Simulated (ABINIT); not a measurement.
# TaF3 (Pm-3m) in ABINIT: equation of state

Aim: energy against volume of TaF3 in PBEsol, for its equilibrium volume and stiffness.

Program: ABINIT 10.8.3 (patched build). These are calculated values, not measurements. Logs are shortened: lines on timing, memory, paths and dates and some standing lists are left out, and cuts for length are marked. The log counts tension as positive stress, the text compression.

### Step 1. Starting point

The structure is cubic, space group Pm-3m (No. 221). The conventional cell has a = 3.901 Å, b = 3.901 Å, c = 3.901 Å, α = 90.00°, β = 90.00°, γ = 90.00°. Ta (site symmetry m-3m) is surrounded by 6 F at 1.95 Å. Around F (site symmetry 4/mmm) lie 2 Ta at 1.95 Å.

### Step 2. Equation of state, PBEsol

Input file run.abi:

```
# Datasets: one volume each
ndtset 7
getwfk -1
scalecart1 3*0.9795861087
scalecart2 3*0.9864848297
scalecart3 3*0.9932883884
scalecart4 3*1.0000000000
scalecart5 3*1.0066227096
scalecart6 3*1.0131594038
scalecart7 3*1.0196128224

# Pseudopotentials
pp_dirpath "./"
pseudos "Ta.upf, F.upf"

# Structure
acell 3.9012 3.9012 3.9012 Angstrom
rprim
     1.0000000000     0.0000000000     0.0000000000
     0.0000000000     1.0000000000     0.0000000000
     0.0000000000     0.0000000000     1.0000000000
ntypat 2
znucl 73 9
natom 4
typat 1 2 2 2
xred
     0.0000000000     0.0000000000     0.0000000000
     0.0000000000     0.0000000000     0.5000000000
     0.0000000000     0.5000000000     0.0000000000
     0.5000000000     0.0000000000     0.0000000000

# Plane-wave basis
ecut 42.0

# k points
kptopt 1
ngkpt 7 7 7
nshiftk 1
shiftk 0.0 0.0 0.0

# Exchange and correlation
ixc -116133

# Bands and occupations
nband 21
occopt 3
tsmear 0.00183747

# SCF cycle
nstep 100
tolvrs 1.0e-10

# Output
iomode 3
prtwf 1
prtden 0
prteig 0
prtebands 0
enunit 2
```

Potentials or basis: PseudoDojo NC SR PBEsol v0.4.1 standard.

Launch:

```sh
abinit run.abi > log 2>&1
```

run.abo:

```text
.Version 10.8.3 of ABINIT
 DATASET    1 : space group Pm -3 m (#221); Bravais cP (primitive cubic)
================================================================================
 Values of the parameters that define the memory need for DATASET  1.
     intxc =       0    ionmov =       0      iscf =       7    lmnmax =       8
     lnmax =       8     mgfft =      45  mpssoang =       4    mqgrid =    3001
     natom =       4  nloc_mem =       1    nspden =       1   nspinor =       1
    nsppol =       1      nsym =      48    n1xccc =    2501    ntypat =       2
    occopt =       3   xclevel =       2
       mpw =        4917          nfft =       91125          nkpt =          20
================================================================================
================================================================================
[... 61 lines left out ...]
 DATASET    7 : space group Pm -3 m (#221); Bravais cP (primitive cubic)
================================================================================
 Values of the parameters that define the memory need for DATASET  7.
     intxc =       0    ionmov =       0      iscf =       7    lmnmax =       8
     lnmax =       8     mgfft =      45  mpssoang =       4    mqgrid =    3001
     natom =       4  nloc_mem =       1    nspden =       1   nspinor =       1
    nsppol =       1      nsym =      48    n1xccc =    2501    ntypat =       2
    occopt =       3   xclevel =       2
       mpw =        5558          nfft =       91125          nkpt =          20
================================================================================
================================================================================

--------------------------------------------------------------------------------
------------- Echo of variables that govern the present computation ------------
--------------------------------------------------------------------------------
 -outvars: echo values of preprocessed input variables --------
            acell      7.3721995624E+00  7.3721995624E+00  7.3721995624E+00 Bohr
              amu      1.80947900E+02  1.89984032E+01
             ecut      4.20000000E+01 Hartree
           enunit           2
           getwfk          -1
              ixc     -116133
           jdtset        1    2    3    4    5    6    7
         kptrlatt        7    0    0      0    7    0      0    0    7
          kptrlen1     5.05519300E+01
          kptrlen2     5.09079412E+01
          kptrlen3     5.12590416E+01
          kptrlen4     5.16053969E+01
          kptrlen5     5.19471645E+01
          kptrlen6     5.22844932E+01
          kptrlen7     5.26175244E+01
            natom           4
            nband          21
           ndtset           7
            ngfft          45      45      45
             nkpt          20
            nstep         100
             nsym          48
           ntypat           2
           occopt           3
           prtden           0
        prtebands           0
           prteig           0
            rprim1     9.7958610870E-01  0.0000000000E+00  0.0000000000E+00
                       0.0000000000E+00  9.7958610870E-01  0.0000000000E+00
                       0.0000000000E+00  0.0000000000E+00  9.7958610870E-01
            rprim2     9.8648482970E-01  0.0000000000E+00  0.0000000000E+00
                       0.0000000000E+00  9.8648482970E-01  0.0000000000E+00
                       0.0000000000E+00  0.0000000000E+00  9.8648482970E-01
            rprim3     9.9328838840E-01  0.0000000000E+00  0.0000000000E+00
                       0.0000000000E+00  9.9328838840E-01  0.0000000000E+00
                       0.0000000000E+00  0.0000000000E+00  9.9328838840E-01
            rprim4     1.0000000000E+00  0.0000000000E+00  0.0000000000E+00
                       0.0000000000E+00  1.0000000000E+00  0.0000000000E+00
                       0.0000000000E+00  0.0000000000E+00  1.0000000000E+00
            rprim5     1.0066227096E+00  0.0000000000E+00  0.0000000000E+00
                       0.0000000000E+00  1.0066227096E+00  0.0000000000E+00
                       0.0000000000E+00  0.0000000000E+00  1.0066227096E+00
            rprim6     1.0131594038E+00  0.0000000000E+00  0.0000000000E+00
                       0.0000000000E+00  1.0131594038E+00  0.0000000000E+00
                       0.0000000000E+00  0.0000000000E+00  1.0131594038E+00
            rprim7     1.0196128224E+00  0.0000000000E+00  0.0000000000E+00
                       0.0000000000E+00  1.0196128224E+00  0.0000000000E+00
                       0.0000000000E+00  0.0000000000E+00  1.0196128224E+00
          spgroup         221
           tolvrs      1.00000000E-10
           tsmear      1.83747000E-03 Hartree
            typat      1  2  2  2
           xangst1     0.0000000000E+00  0.0000000000E+00  0.0000000000E+00
                       0.0000000000E+00  0.0000000000E+00  1.9107806636E+00
                       0.0000000000E+00  1.9107806636E+00  0.0000000000E+00
                       1.9107806636E+00  0.0000000000E+00  0.0000000000E+00
           xangst2     0.0000000000E+00  0.0000000000E+00  0.0000000000E+00
                       0.0000000000E+00  0.0000000000E+00  1.9242373088E+00
                       0.0000000000E+00  1.9242373088E+00  0.0000000000E+00
                       1.9242373088E+00  0.0000000000E+00  0.0000000000E+00
           xangst3     0.0000000000E+00  0.0000000000E+00  0.0000000000E+00
                       0.0000000000E+00  0.0000000000E+00  1.9375083304E+00
                       0.0000000000E+00  1.9375083304E+00  0.0000000000E+00
                       1.9375083304E+00  0.0000000000E+00  0.0000000000E+00
           xangst4     0.0000000000E+00  0.0000000000E+00  0.0000000000E+00
                       0.0000000000E+00  0.0000000000E+00  1.9506000000E+00
                       0.0000000000E+00  1.9506000000E+00  0.0000000000E+00
                       1.9506000000E+00  0.0000000000E+00  0.0000000000E+00
           xangst5     0.0000000000E+00  0.0000000000E+00  0.0000000000E+00
[... 24 lines left out ...]
                       0.0000000000E+00  0.0000000000E+00  3.6860997812E+00
                       0.0000000000E+00  3.6860997812E+00  0.0000000000E+00
                       3.6860997812E+00  0.0000000000E+00  0.0000000000E+00
            xcart5     0.0000000000E+00  0.0000000000E+00  0.0000000000E+00
                       0.0000000000E+00  0.0000000000E+00  3.7105117496E+00
                       0.0000000000E+00  3.7105117496E+00  0.0000000000E+00
                       3.7105117496E+00  0.0000000000E+00  0.0000000000E+00
            xcart6     0.0000000000E+00  0.0000000000E+00  0.0000000000E+00
                       0.0000000000E+00  0.0000000000E+00  3.7346066567E+00
                       0.0000000000E+00  3.7346066567E+00  0.0000000000E+00
                       3.7346066567E+00  0.0000000000E+00  0.0000000000E+00
            xcart7     0.0000000000E+00  0.0000000000E+00  0.0000000000E+00
                       0.0000000000E+00  0.0000000000E+00  3.7583946016E+00
                       0.0000000000E+00  3.7583946016E+00  0.0000000000E+00
                       3.7583946016E+00  0.0000000000E+00  0.0000000000E+00
             xred      0.0000000000E+00  0.0000000000E+00  0.0000000000E+00
                       0.0000000000E+00  0.0000000000E+00  5.0000000000E-01
                       0.0000000000E+00  5.0000000000E-01  0.0000000000E+00
                       5.0000000000E-01  0.0000000000E+00  0.0000000000E+00
            znucl       73.00000    9.00000

================================================================================

 chkinp: Checking input parameters for consistency, jdtset=   1.

 chkinp: Checking input parameters for consistency, jdtset=   2.
[... 29 lines left out ...]
 getcut: wavevector=  0.0000  0.0000  0.0000  ngfft=  45  45  45
         ecut(hartree)=     42.000   => boxcut(ratio)=   2.08845

--- Pseudopotential description ------------------------------------------------
- pspini: atom type   1  psp file is ./Ta.upf
12 -116133 3 -1 1432                          pspcod,pspxc,lmax,lloc,mmax
     nproj     2     2     2     2

- pspini: atom type   2  psp file is ./F.upf
12 -116133 2 -1 832                           pspcod,pspxc,lmax,lloc,mmax
     nproj     2     2     1     0

   1.23768628E+03                                ecore*ucvol(ha*bohr**3)
--------------------------------------------------------------------------------

================================================================================

--- !BeginCycle
iteration_state: {dtset: 1, }
solver: {iscf: 7, nstep: 100, nline: 4, wfoptalg: 0, }
tolerances: {tolvrs: 1.00E-10, }
...
[... 1204 lines left out ...]
-Cartesian components of stress tensor (GPa)         [Pressure=  9.0632E+00 GPa]
- sigma(1 1)= -9.06320294E+00  sigma(3 2)=  0.00000000E+00
- sigma(2 2)= -9.06320294E+00  sigma(3 1)=  0.00000000E+00
- sigma(3 3)= -9.06320294E+00  sigma(2 1)=  0.00000000E+00

== END DATASET(S) ==============================================================
================================================================================

 -outvars: echo values of variables after computation  --------
            acell      7.3721995624E+00  7.3721995624E+00  7.3721995624E+00 Bohr
           etotal1    -1.3881519686E+02
           etotal2    -1.3882345249E+02
           etotal3    -1.3883042661E+02
           etotal4    -1.3883622574E+02
           etotal5    -1.3884095157E+02
           etotal6    -1.3884470678E+02
           etotal7    -1.3884758748E+02
            fcart1    -0.0000000000E+00 -0.0000000000E+00 -0.0000000000E+00
                      -0.0000000000E+00 -0.0000000000E+00 -0.0000000000E+00
                      -0.0000000000E+00 -0.0000000000E+00 -0.0000000000E+00
                      -0.0000000000E+00 -0.0000000000E+00 -0.0000000000E+00
            fcart2    -0.0000000000E+00 -0.0000000000E+00 -0.0000000000E+00
                      -0.0000000000E+00 -0.0000000000E+00 -0.0000000000E+00
                      -0.0000000000E+00 -0.0000000000E+00 -0.0000000000E+00
                      -0.0000000000E+00 -0.0000000000E+00 -0.0000000000E+00
            fcart3    -0.0000000000E+00 -0.0000000000E+00 -0.0000000000E+00
                      -0.0000000000E+00 -0.0000000000E+00 -0.0000000000E+00
[... 66 lines left out ...]
                       0.0000000000E+00  0.0000000000E+00  1.9506000000E+00
                       0.0000000000E+00  1.9506000000E+00  0.0000000000E+00
                       1.9506000000E+00  0.0000000000E+00  0.0000000000E+00
           xangst5     0.0000000000E+00  0.0000000000E+00  0.0000000000E+00
                       0.0000000000E+00  0.0000000000E+00  1.9635182573E+00
                       0.0000000000E+00  1.9635182573E+00  0.0000000000E+00
                       1.9635182573E+00  0.0000000000E+00  0.0000000000E+00
           xangst6     0.0000000000E+00  0.0000000000E+00  0.0000000000E+00
                       0.0000000000E+00  0.0000000000E+00  1.9762687331E+00
                       0.0000000000E+00  1.9762687331E+00  0.0000000000E+00
                       1.9762687331E+00  0.0000000000E+00  0.0000000000E+00
           xangst7     0.0000000000E+00  0.0000000000E+00  0.0000000000E+00
                       0.0000000000E+00  0.0000000000E+00  1.9888567714E+00
                       0.0000000000E+00  1.9888567714E+00  0.0000000000E+00
                       1.9888567714E+00  0.0000000000E+00  0.0000000000E+00
             xred      0.0000000000E+00  0.0000000000E+00  0.0000000000E+00
                       0.0000000000E+00  0.0000000000E+00  5.0000000000E-01
                       0.0000000000E+00  5.0000000000E-01  0.0000000000E+00
                       5.0000000000E-01  0.0000000000E+00  0.0000000000E+00
 Calculation completed.
```

Run time: 13 min. Hardware: 1 thread of Intel Xeon Platinum 8488C (Sapphire Rapids), shared host; peak memory 0.14 GiB.

Results:

```yaml
Equilibrium_volume: "16.80 Å³/atom (rough: see the caveat)"
Bulk_modulus: 120 GPa (rough)
```

Energy against volume, from the lowest point:
| volume (Å³/atom) | energy (meV/atom) |
| --- | --- |
| 13.953 | 220.35 |
| 14.250 | 164.19 |
| 14.547 | 116.74 |
| 14.843 | 77.29 |
| 15.140 | 45.14 |
| 15.437 | 19.60 |
| 15.734 | 0.00 |

Caveat: pressures at fixed basis lie under the slope of the energies; the minimum lies near or beyond the end of the volumes run. The run has no spin-orbit coupling, so splittings on Ta are missing.
